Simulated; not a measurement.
# AlN: interstitial Si, part 2 of 4

Aim: put interstitial Si into a supercell of AlN, relax it, and see where its spin, its levels and any extra charge sit.

DFT PBE, scalar-relativistic, plane waves, PAW.

**4. The neutral defect**

The COD entry's cell or inner coordinates are ideal or old and differ from later refinements, so a difference from it is no clean test against experiment.

Input file input.yaml:

```yaml
crystal:
  lattice:
    - [-4.6695, 2.695937, 4.981]
    - [4.6695, -2.695937, 4.981]
    - [4.6695, 8.087811, -4.981]
  atoms:
    - { symbol: Al, position: [0.162252786, 0.0066398316, 0.152001912] }
    - { symbol: Al, position: [0.6535779018, 0.5011064732, 0.160205947] }
    - { symbol: Al, position: [0.4807447965, 0.8268433479, 0.3321556204] }
    - { symbol: Al, position: [-0.017493921, 0.3613793392, 0.2864474249] }
    - { symbol: Al, position: [0.8252494933, 0.6458768668, 0.4974830235] }
    - { symbol: Al, position: [0.3858602169, 0.1755756515, 0.5331177861] }
    - { symbol: Al, position: [0.1739283568, 0.4910189001, 0.6740546108] }
    - { symbol: Al, position: [0.6712079013, -0.018649825, 0.6666458145] }
    - { symbol: Al, position: [0.4980672072, 0.3299768096, 0.8352989602] }
    - { symbol: Al, position: [0.0023258746, 0.8248285862, 0.8304410354] }
    - { symbol: Al, position: [0.8211598204, 0.1583157025, -0.0215617065] }
    - { symbol: Al, position: [0.3361638364, 0.6727292766, 0.0018425773] }
    - { symbol: Al, position: [0.2462592225, 0.4202714027, 0.1563611724] }
    - { symbol: Al, position: [0.7541153526, 0.9237625623, 0.1759791525], spin: 0.2 }
    - { symbol: Al, position: [0.5767187004, 0.2457301826, 0.3302232841] }
    - { symbol: Al, position: [0.0631246643, 0.7703206419, 0.3322561757], spin: 0.2 }
    - { symbol: Al, position: [0.8964624549, 0.0507402646, 0.5021577945], spin: 0.2 }
    - { symbol: Al, position: [0.4037597154, 0.5769665739, 0.4940324491] }
    - { symbol: Al, position: [0.2457969577, 0.9081586711, 0.6654374082] }
    - { symbol: Al, position: [0.7568811519, 0.4138102616, 0.6704417437] }
    - { symbol: Al, position: [0.5805784959, 0.7430190409, 0.8326297368] }
    - { symbol: Al, position: [0.0844733542, 0.2459361007, 0.8286227001] }
    - { symbol: Al, position: [0.9127749522, 0.5813137657, -0.0025168767] }
    - { symbol: Al, position: [0.417975562, 0.0816210923, -0.0024801618] }
    - { symbol: "N", position: [0.3552930481, 0.1968365011, 0.1623851267] }
    - { symbol: "N", position: [0.8467662947, 0.6840656397, 0.1593664983] }
    - { symbol: "N", position: [0.6635229007, 0.0177073516, 0.3344557625] }
    - { symbol: "N", position: [0.1933323365, 0.5531861408, 0.3217536056] }
    - { symbol: "N", position: [0.0152773839, 0.832182564, 0.5033384987] }
    - { symbol: "N", position: [0.532701772, 0.3641513128, 0.5033491682] }
    - { symbol: "N", position: [0.3529520518, 0.6799017382, 0.6638583134] }
    - { symbol: "N", position: [0.8483832329, 0.1813515732, 0.6680732728] }
    - { symbol: "N", position: [0.6869347222, 0.5176904641, 0.8309749288] }
    - { symbol: "N", position: [0.1896545154, 0.0197668321, 0.8322925458] }
    - { symbol: "N", position: [0.0180430214, 0.3545409843, -0.008152517] }
    - { symbol: "N", position: [0.5257375158, 0.8595779937, 0.0009179897] }
    - { symbol: "N", position: [0.4356087502, 0.6124901386, 0.16505709] }
    - { symbol: "N", position: [0.9270273955, 0.0998546642, 0.1371554699] }
    - { symbol: "N", position: [0.761545496, 0.4349767775, 0.3231260802] }
    - { symbol: "N", position: [0.2616891021, 0.9703100714, 0.3405924563] }
    - { symbol: "N", position: [0.152301547, 0.2324584127, 0.5641232055] }
    - { symbol: "N", position: [0.6012255857, 0.7646379576, 0.4954302755] }
    - { symbol: "N", position: [0.4599483695, 0.0905420058, 0.6817897717] }
    - { symbol: "N", position: [0.9452807614, 0.5946629519, 0.666548797] }
    - { symbol: "N", position: [0.7745816358, 0.9215302832, 0.8265777583] }
    - { symbol: "N", position: [0.2806117122, 0.4447934687, 0.8449304598] }
    - { symbol: "N", position: [0.1074308175, 0.7715625002, -0.0005094157] }
    - { symbol: "N", position: [0.6061459907, 0.2726080461, -0.0010316528] }
    - { symbol: Si, position: [0.0707880347, 0.1368606079, 0.3762914908], spin: 0.2 }
magnetization:
  spin_polarized: true
basis:
  ecutwfc: 420
  fft_grid_basis: typed
kpoints:
  mp_grid: { grid: [2, 2, 2] }
hamiltonian:
  xc: pbe
  pseudopotentials: { kind: paw }
scf:
  occupations: { method: gaussian, width: 0.05 }
output:
  forces: true
  stress: false
  eigenvalues: true
  bader: true
  write_density: true
  volumetric_format: npy
  populations: true
```

The run is started by

```bash
> dft run input.yaml --threads 4 --pin off --max-ram 10240MiB --backend cpu --events-out ev --progress --plain --runs-dir out
```

The log of the run:

```text
Warning: RAYON_NUM_THREADS=4 ignored (pool sized by the plan → 4); use --threads N
[... 10 set-up lines as earlier in the session ...]
Crystal: 49 atoms, lattice volume = 501.634 Å³
Basis set: ecut = 420 eV, 9797 PW (Γ), exchange–correlation on 100×100×144 points (8 copies of the dense FFT grid, shifted against one another)
Bands: 148, of which v1, the nominal top of the filled ones, is band 98 counted from 1 (97 counted from 0)
[... 2 set-up lines as earlier in the session ...]
Magnetic group: BNS 1.1 (UNI 1), of the structure as read, at distance tolerance 7.9e-5 Å
k-points: 8
[... 7 set-up lines as earlier in the session ...]
Initial density: superposition of atomic densities (chi_scale 0.1, normalization cell, long waves kept (reshape's long-wave potential 0.20 eV rms))
Starting moments: Σ|m| = 0.8 μB on 4 of 49 sites
[... 2 set-up lines as earlier in the session ...]
SCF iter   1: F=—  HF=-22843.315253 eV  |F-HF|=—  |Δ(HF+E_count)|=         —  Δρ=6.96e-2 (↑6.92e-2 ↓6.96e-2)  dr2=1.18e2  dr2_m=1.39e-2  M=0.000 μB ∫|m|=0.135 μB  β_m=0.30  ethr=3.10e-3  ⟨swp⟩=5.9  Hψ=10358  notcnv=0  defer=275
preconditioner: auto → Resta (q_TF=auto, 2.333 Å⁻¹)  ε∞=3.7  [insulator: Δε(μ)=2.291 eV  Ē_g=14.174 eV  σ=0.050 eV  W_gap=1.00  n_scr=108 (ndim 8)  ℏωp=23.2 eV  f_vac=0.000  D(μ)=0.00/eV (n_scr^D=0)  ε∞_Penn≈3.7]
spin=Collinear: Resta preconditioning applied to the charge; magnetization (m = ρ↑ − ρ↓) channel mixes plain (no charge-response kernel on spin).
SCF iter   2: F=—  HF=-22816.377913 eV  |F-HF|=—  |Δ(HF+E_count)|=    2.69e1  Δρ=3.35e-2 (↑3.32e-2 ↓3.35e-2)  dr2=2.87e1  dr2_m=6.84e-3  M=0.000 μB ∫|m|=0.116 μB  β_m=0.30  ethr=3.10e-3  ⟨swp⟩=3.0  Hψ=4442  notcnv=0  defer=722
SCF iter   3: F=—  HF=-22808.812348 eV  |F-HF|=—  |Δ(HF+E_count)|=    7.57e0  Δρ=1.70e-2 (↑1.69e-2 ↓1.70e-2)  dr2=3.39e0  dr2_m=3.37e-3  M=0.000 μB ∫|m|=0.097 μB  β_m=0.30  ethr=3.10e-3  ⟨swp⟩=3.7  Hψ=3723  notcnv=0  defer=724
SCF iter   4: F=—  HF=-22808.258259 eV  |F-HF|=—  |Δ(HF+E_count)|=   5.54e-1  Δρ=3.13e-3 (↑3.13e-3 ↓3.05e-3)  dr2=1.28e-1  dr2_m=1.69e-3  M=0.000 μB ∫|m|=0.075 μB  β_m=0.30  ethr=1.73e-3  ⟨swp⟩=2.5  Hψ=2874  notcnv=0  defer=714
SCF iter   5: F=—  HF=-22808.277736 eV  |F-HF|=—  |Δ(HF+E_count)|=   1.95e-2  Δρ=1.59e-3 (↑1.59e-3 ↓1.45e-3)  dr2=4.53e-2  dr2_m=8.99e-4  M=0.000 μB ∫|m|=0.058 μB  β_m=0.30  ethr=6.55e-5  ⟨swp⟩=2.2  Hψ=2840  notcnv=0  defer=714
SCF iter   6: F=—  HF=-22808.286684 eV  |F-HF|=—  |Δ(HF+E_count)|=   8.95e-3  Δρ=6.20e-4 (↑5.97e-4 ↓6.20e-4)  dr2=3.07e-3  dr2_m=4.87e-4  M=0.000 μB ∫|m|=0.045 μB  β_m=0.30  ethr=2.31e-5  ⟨swp⟩=2.0  Hψ=2914  notcnv=0  defer=714
Mixer restart at iter 6: flushing history
spin-set hold released at iteration 6 (site moments contracting): the magnetisation degrees of freedom join the quasi-Newton model from the next iteration; the mixer history was flushed
SCF iter   7: F=—  HF=-22808.288018 eV  |F-HF|=—  |Δ(HF+E_count)|=   1.33e-3  Δρ=4.55e-4 (↑4.40e-4 ↓4.55e-4)  dr2=1.61e-3  dr2_m=2.68e-4  M=0.000 μB ∫|m|=0.036 μB  β_m=0.65  ethr=1.57e-6  ⟨swp⟩=1.4  Hψ=1660  notcnv=0  defer=714
SCF iter   8: F=—  HF=-22808.290290 eV  |F-HF|=—  |Δ(HF+E_count)|=   2.27e-3  Δρ=1.33e-4 (↑1.21e-4 ↓1.33e-4)  dr2=2.76e-4  dr2_m=1.25e-5  M=0.000 μB ∫|m|=0.009 μB  β_m=0.62  ethr=8.23e-7  ⟨swp⟩=2.0  Hψ=3222  notcnv=0  defer=714
SCF iter   9: F=—  HF=-22808.290411 eV  |F-HF|=—  |Δ(HF+E_count)|=   1.21e-4  Δρ=3.87e-5 (↑3.66e-5 ↓3.87e-5)  dr2=1.67e-5  dr2_m=2.97e-6  M=0.000 μB ∫|m|=0.002 μB  β_m=0.81  ethr=1.41e-7  ⟨swp⟩=2.0  Hψ=3222  notcnv=0  defer=714
SCF iter  10: F=—  HF=-22808.290783 eV  |F-HF|=—  |Δ(HF+E_count)|=   3.72e-4  Δρ=1.49e-5 (↑1.49e-5 ↓1.26e-5)  dr2=4.05e-6  dr2_m=4.77e-8  M=0.000 μB ∫|m|=0.000 μB  β_m=0.70  ethr=8.50e-9  ⟨swp⟩=2.0  Hψ=3890  notcnv=0  defer=714
SCF iter  11: F=—  HF=-22808.290782 eV  |F-HF|=—  |Δ(HF+E_count)|=   6.17e-7  Δρ=2.65e-6 (↑2.65e-6 ↓2.51e-6)  dr2=8.88e-8  dr2_m=7.61e-9  M=0.000 μB ∫|m|=0.000 μB  β_m=0.78  ethr=5.10e-11  ⟨swp⟩=14.6  Hψ=16114  notcnv=0
SCF iter  12: F=—  HF=-22808.290782 eV  |F-HF|=—  |Δ(HF+E_count)|=   4.63e-8  Δρ=1.08e-6 (↑1.08e-6 ↓1.07e-6)  dr2=1.60e-8  dr2_m=1.47e-9  M=0.000 μB ∫|m|=0.000 μB  β_m=0.82  ethr=4.53e-11  ⟨swp⟩=3.0  Hψ=5568  notcnv=0
SCF iter  13: F=—  HF=-22808.290782 eV  |F-HF|=—  |Δ(HF+E_count)|=   6.29e-9  Δρ=5.65e-7 (↑5.30e-7 ↓5.65e-7)  dr2=5.44e-9  dr2_m=2.32e-10  M=0.000 μB ∫|m|=0.000 μB  β_m=0.76  ethr=8.14e-12  ⟨swp⟩=3.0  Hψ=5222  notcnv=0
SCF iter  14: F=-22808.290782 eV  HF=-22808.290782 eV  |F-HF|=2.91e-11  |Δ(HF+E_count)|=  1.16e-10  Δρ=1.42e-7 (↑1.42e-7 ↓1.39e-7)  dr2=2.94e-10  dr2_m=3.03e-11  M=0.000 μB ∫|m|=0.000 μB  ethr=2.78e-12  ⟨swp⟩=3.0  Hψ=4019  notcnv=0
SCF 1 converged in 14 iterations: F = -22808.290782 eV  dr2 = 2.94e-10
WARN: the starting moments were not kept: the SCF closed with an absolute magnetisation of 1.6e-5 μB, where they sum to 0.8 μB in size (4 sites). That is at most 0.1 of that sum. Measured as dr2_m measures the in/out step, that magnetisation stands 1.1e-11 eV from none, at or under the dr2_threshold of 1.0e-7 eV: it is no larger than a step whose dr2_m would equal this threshold. The system may hold no moment; this SCF shows only that its start led to no more than that. To try another start: raise the starting moments (crystal.atoms[].spin, magnetization.per_species, magnetization.initial_magnetization, or on a non-collinear deck that types none of these the spinor_matrix: blocks that start its atoms; where the total moment is fixed, keep their sum and leave initial_magnetization as it is; typed ones take the place of any that the run laid by itself, positive ones on a crystal's lanthanoids without a Hubbard term where scf.initial_density.shell_occupations: [] is typed) or, if the notice of its spin-set hold's release reads "site moments contracting" or "site moments show no strong build", lengthen the hold (scf.mixing.spin_hold: { on: { confirm: 4 } }). Each may lead to a state that holds a moment. A second SCF, from the converged charge density, with the starting moments and any scf.initial_density.shell_occupations laid on it anew, would have followed, and was not run: the deck does not ask for one (magnetization.retry_lost_moments is false, the default). To let it run, set magnetization.retry_lost_moments: true and run the deck again, where that key's refused combinations let it; where memory then withholds it, that run's warning says so.
SCF converged after 14 iterations
Magnetization: 0.0000 μB (98.0000 up, 98.0000 down)
Absolute magnetization: 0.0000 μB (∫|ρ↑−ρ↓|, with the PAW one-centre terms)
Spin contamination: 0.0000 ħ² per cell (⟨S²⟩ above its minimum at these occupations)
Per-site moments (μB) at R_I (Å): [(-7.263033976165584e-9, 0.7652474218887135), (-6.459194131988683e-9, 0.7677066105682406), (2.3774738192187294e-8, 0.7632457726757348), (-1.831684782321601e-7, 0.7680560448659899), (1.3631111045885057e-9, 0.7615866349541573), (8.464513662899569e-9, 0.7488894209424123), (6.667797508120708e-9, 0.7611979995511872), (-3.482061475013388e-9, 0.7539999508756218), (-2.0929039397423434e-9, 0.7660411040090119), (-2.737605792922045e-9, 0.767615802668457), (8.070518410251599e-9, 0.7481573082272124), (-1.2854436692548388e-9, 0.7615981114635196), (-1.9855883906813433e-9, 0.7668854297439072), (-2.361509880797661e-7, 0.788873200664143), (5.074230832165435e-10, 0.7615048845330629), (-2.021965501684669e-7, 0.7733425070837885), (-1.8630897938795799e-7, 0.7719032957954673), (-1.0290874652147295e-9, 0.7768023805457177), (2.9405657537806337e-9, 0.7720890403165469), (5.8814615274980385e-9, 0.7670178954407185), (5.612670924953488e-10, 0.7761248769708137), (1.4393292007850395e-9, 0.7802587547034866), (3.3450386358942816e-9, 0.7719528155103204), (1.634052297560425e-9, 0.772469007672769), (1.7873034492005137e-8, 0.767158157419585), (4.871777993735942e-7, 0.7719528155103204), (5.613741502694949e-7, 0.7615048845330629), (3.6723271230963626e-7, 0.7680560448659899), (5.097195054492748e-7, 0.7615866349541573), (5.9252583931720086e-8, 0.7647011611685299), (2.121062190907898e-8, 0.7768023805457177), (2.860646584596922e-7, 0.7719032957954673), (1.2702065451699392e-9, 0.7743301543295849), (3.6894475418539675e-9, 0.7776597766346584), (1.1856351463950488e-8, 0.7762368423046238), (2.6620501176303725e-7, 0.772469007672769), (1.4371368890766635e-8, 0.7657651046332661), (5.762537973791398e-7, 0.7481573082272124), (-1.2695195649237079e-7, 0.7695240661326084), (4.1754602411962875e-7, 0.8024145992240397), (2.743927194673569e-7, 0.7246037618315608), (4.737004758114384e-8, 0.7732054928599853), (-1.0757693609540677e-8, 0.7488894209424123), (1.287872994637611e-8, 0.7670178954407185), (3.072094295836251e-9, 0.7539999508756218), (9.300754248402872e-9, 0.7615981114635196), (-2.2211454577841866e-9, 0.7652474218887135), (1.5651563575761037e-9, 0.7660411040090119), (5.540795701214749e-8, 0.7246037618315608)]
Free energy (F): -22808.290782 eV
Harris-Foulkes:  -22808.290782 eV  (|F-HF|=2.91e-11)
Internal energy: -22808.290782 eV  (E = F + TS)
E sigma→0 (E₀):  -22808.290782 eV
Fermi energy:    10.790806 eV
--- Per-component energies (eV) ---
  E_band       = 439.283669
  E_kinetic    = 3899.582137
  E_local      = -5372.760695  (includes V_loc(G=0)·N_el)
  E_nonlocal   = 1363.844674
  E_hartree    = 1881.896658
  E_xc         = -2509.759557
  E_vxc        = -2651.639486  (∫ρ·V_xc dr)
  E_paw        = -14799.401335  (= ΣΔE_a)
  E_vpaw       = -563.538249  (= ΣTr[D̂ρ^β])
  E_aug_tail   = 0.002357  (compensation charges beyond the density's cutoff)
  E_ewald      = -7271.695020
  E_smearing   = -0.000000  (= −TS)
  E_closure    = -0.000000  (closes the sum)
  Σ components = -22808.290782   (vs F -22808.290782, Δ=0.00e0)
--- Forces (eV/Å), atoms counted from 1 ---
  atom   1  Al    -0.00806981     0.01173827     0.00638388
  atom   2  Al    -0.00110968     0.00177187    -0.00506423
  atom   3  Al     0.01740845     0.00764334     0.02423964
  atom   4  Al     0.01689279     0.00521556    -0.00974867
  atom   5  Al     0.00880364    -0.00216899     0.01549421
  atom   6  Al     0.02524869     0.00473990    -0.01456466
  atom   7  Al    -0.00991595    -0.01737203     0.00579369
  atom   8  Al    -0.01583649    -0.00651356     0.00892744
  atom   9  Al    -0.00335520    -0.01408288    -0.00510078
  atom  10  Al    -0.00389506    -0.00321447     0.00580015
  atom  11  Al    -0.00167976     0.00384343     0.00332046
  atom  12  Al     0.00054205     0.01053399    -0.00573923
  atom  13  Al    -0.00309113     0.00309174    -0.00190121
  atom  14  Al     0.02460843     0.00895550     0.00137320
  atom  15  Al    -0.01125085     0.01352794    -0.01096717
  atom  16  Al     0.00377476     0.01773825     0.01073641
  atom  17  Al    -0.00393969    -0.01655893     0.04608195
  atom  18  Al    -0.00951165     0.00435187    -0.00181531
  atom  19  Al     0.00492262    -0.01472675     0.00097447
  atom  20  Al    -0.01025405    -0.00350353    -0.00231733
  atom  21  Al    -0.00655873    -0.00765043    -0.00142480
  atom  22  Al    -0.00358464    -0.00912201    -0.00073633
  atom  23  Al    -0.00630764    -0.00133369    -0.00051631
  atom  24  Al     0.00960027     0.00008822    -0.00020828
  atom  25  N      0.00685184    -0.01257176     0.00027267
  atom  26  N      0.00231157    -0.00907865     0.00044535
  atom  27  N     -0.01412611     0.00293847     0.00907391
  atom  28  N      0.00067853    -0.01867875     0.01812628
  atom  29  N     -0.01196790     0.00331066    -0.02430390
  atom  30  N     -0.00141620    -0.00361670     0.00735794
  atom  31  N      0.00275821     0.00141609    -0.00172768
  atom  32  N      0.00785847     0.00239277    -0.00554281
  atom  33  N      0.00741138     0.00173600     0.00023514
  atom  34  N     -0.00135437     0.00469560    -0.00454817
  atom  35  N      0.00341738    -0.00067816     0.00408815
  atom  36  N     -0.00596491     0.00692047     0.00012880
  atom  37  N     -0.00959735    -0.01245195    -0.00325070
  atom  38  N     -0.00256094    -0.01002457    -0.00280460
  atom  39  N     -0.00197118     0.00226218     0.00980573
  atom  40  N      0.00378165    -0.01038508    -0.01931409
  atom  41  N     -0.02203715     0.00787835    -0.00157119
  atom  42  N      0.00231046     0.01337519    -0.01303395
  atom  43  N      0.00340021     0.00085984    -0.00621308
  atom  44  N     -0.00379074     0.00014670     0.00534954
  atom  45  N      0.00361755     0.00579153    -0.00357985
  atom  46  N      0.00362894     0.01204721    -0.00220938
  atom  47  N     -0.00266655    -0.00725013    -0.00575850
  atom  48  N     -0.00016083     0.00158885     0.00252262
  atom  49  Si     0.01614185     0.02037463    -0.03256690
  max |Σ_I F_I| component: 8.59e-6 eV/Å
--- Band table (eV; the first three rows and the last of 16) ---
[... 4 lines left out ...]
--- Löwdin populations: 49 sites ---
  site symbol       q [e]    m [muB]
     0     Al      1.8990    -0.0000
     1     Al      1.8954    -0.0000
     2     Al      1.8931     0.0000
     3     Al      2.1344    -0.0000
     4     Al      1.8856    -0.0000
     5     Al      1.9113     0.0000
     6     Al      1.9039     0.0000
     7     Al      1.9074    -0.0000
     8     Al      1.8919     0.0000
     9     Al      1.8904    -0.0000
    10     Al      1.8992     0.0000
    11     Al      1.8983    -0.0000
    12     Al      1.8966    -0.0000
    13     Al      1.9638    -0.0000
    14     Al      1.8876    -0.0000
    15     Al      1.9542    -0.0000
    16     Al      1.9525    -0.0000
    17     Al      1.8904     0.0000
    18     Al      1.8818    -0.0000
    19     Al      1.9012     0.0000
    20     Al      1.8880    -0.0000
    21     Al      1.8935    -0.0000
    22     Al      1.8905    -0.0000
    23     Al      1.9000    -0.0000
    24      N      6.0362     0.0000
    25      N      6.0352     0.0000
    26      N      6.0324     0.0000
    27      N      6.0190     0.0000
    28      N      6.0451     0.0000
    29      N      6.0261     0.0000
    30      N      6.0298     0.0000
    31      N      6.0409     0.0000
    32      N      6.0368    -0.0000
    33      N      6.0328    -0.0000
    34      N      6.0342     0.0000
    35      N      6.0269     0.0000
    36      N      6.0572     0.0000
    37      N      6.0105     0.0000
    38      N      6.0254    -0.0000
    39      N      5.9380     0.0000
    40      N      5.9785     0.0000
    41      N      6.0327     0.0000
    42      N      6.0385    -0.0000
    43      N      6.0388     0.0000
    44      N      6.0533    -0.0000
    45      N      6.0436     0.0000
    46      N      6.0368    -0.0000
    47      N      6.0403    -0.0000
    48     Si      3.6655     0.0000
  spilling = 0.008855 (of n_electrons = 196.000000)
--- Bader charges: 49 sites ---
  site symbol  charge [e]  shift [e]    m [muB]
     0     Al      2.4319     0.0013     0.0000
     1     Al      2.4404     0.0014     0.0000
     2     Al      2.4386     0.0014     0.0000
     3     Al      2.3300     0.0011     0.0000
     4     Al      2.4441     0.0013     0.0000
     5     Al      2.4204     0.0017     0.0000
     6     Al      2.4384     0.0015     0.0000
     7     Al      2.4445     0.0016     0.0000
     8     Al      2.4394     0.0013     0.0000
     9     Al      2.4391     0.0013     0.0000
    10     Al      2.4396     0.0016     0.0000
    11     Al      2.4436     0.0016     0.0000
    12     Al      2.4377     0.0013     0.0000
    13     Al      2.4264     0.0009     0.0000
    14     Al      2.4419     0.0013     0.0000
    15     Al      2.4346     0.0012     0.0000
    16     Al      2.4300     0.0010     0.0000
    17     Al      2.4341     0.0011     0.0000
    18     Al      2.4420     0.0012     0.0000
    19     Al      2.4378     0.0014     0.0000
    20     Al      2.4379     0.0012     0.0000
    21     Al      2.4379     0.0012     0.0000
    22     Al      2.4401     0.0013     0.0000
    23     Al      2.4373     0.0013     0.0000
    24      N     -2.4382     0.0013     0.0000
    25      N     -2.4350     0.0014     0.0000
    26      N     -2.4100     0.0014     0.0000
    27      N     -2.4560     0.0013     0.0000
    28      N     -2.4295     0.0016     0.0000
    29      N     -2.4414     0.0014     0.0000
    30      N     -2.4334     0.0012     0.0000
    31      N     -2.4382     0.0014     0.0000
    32      N     -2.4346     0.0013     0.0000
    33      N     -2.4363     0.0012     0.0000
    34      N     -2.4342     0.0012     0.0000
    35      N     -2.4275     0.0012     0.0000
    36      N     -2.4477     0.0017     0.0000
    37      N     -2.3783     0.0015     0.0000
    38      N     -2.4363     0.0015     0.0000
    39      N     -2.4657     0.0039     0.0000
    40      N     -2.4464     0.0041     0.0000
    41      N     -2.4324     0.0011     0.0000
    42      N     -2.4407     0.0017     0.0000
    43      N     -2.4428     0.0013     0.0000
    44      N     -2.4489     0.0016     0.0000
    45      N     -2.4349     0.0015     0.0000
    46      N     -2.4411     0.0014     0.0000
    47      N     -2.4382     0.0013     0.0000
    48     Si      0.0800     0.0071     0.0000
  estimated error of the sums over rays = 6.1e-4 e
```

Wall time 2 min (4 threads of AMD EPYC 9R45 (Zen 5), shared host); peak memory 2.3 GiB.

Density of the defect cell less that of the perfect one in a lattice plane of the grid's cell (edges 7.34 and 7.34 Å, at 0.330 of the third edge), which holds Al and N.

Ten even steps from '0' (-1.33 e/Å³) to '9' (1.34 e/Å³):
```
655567532344556753344555
555554101344555554444555
554443223444455544445555
444444444444455444444554
444554444444444444444544
455555555555444444444554
555667655555444444444455
555689965554444444444445
554455655544444555544455
544101244444445555544455
443201344444445555543444
444333444444445555543444
555444444444445555444445
566555544444445555444455
666655554444444454444555
666655554444445444444555
655655555444555544444556
655565555545555642344566
666667765545557852134566
666679875445568853134566
```
Columns run along the first of these edges and rows up along the second, over one cell in 24 and 20 even steps from the bottom left corner. Atoms in the plane (fractional): Al at (0.48, 0.83), Al at (0.58, 0.25), Al at (0.06, 0.77), N at (0.66, 0.02), N at (0.19, 0.55), N at (0.76, 0.43), N at (0.26, 0.97).

(Part 2 of 4 ends here.)
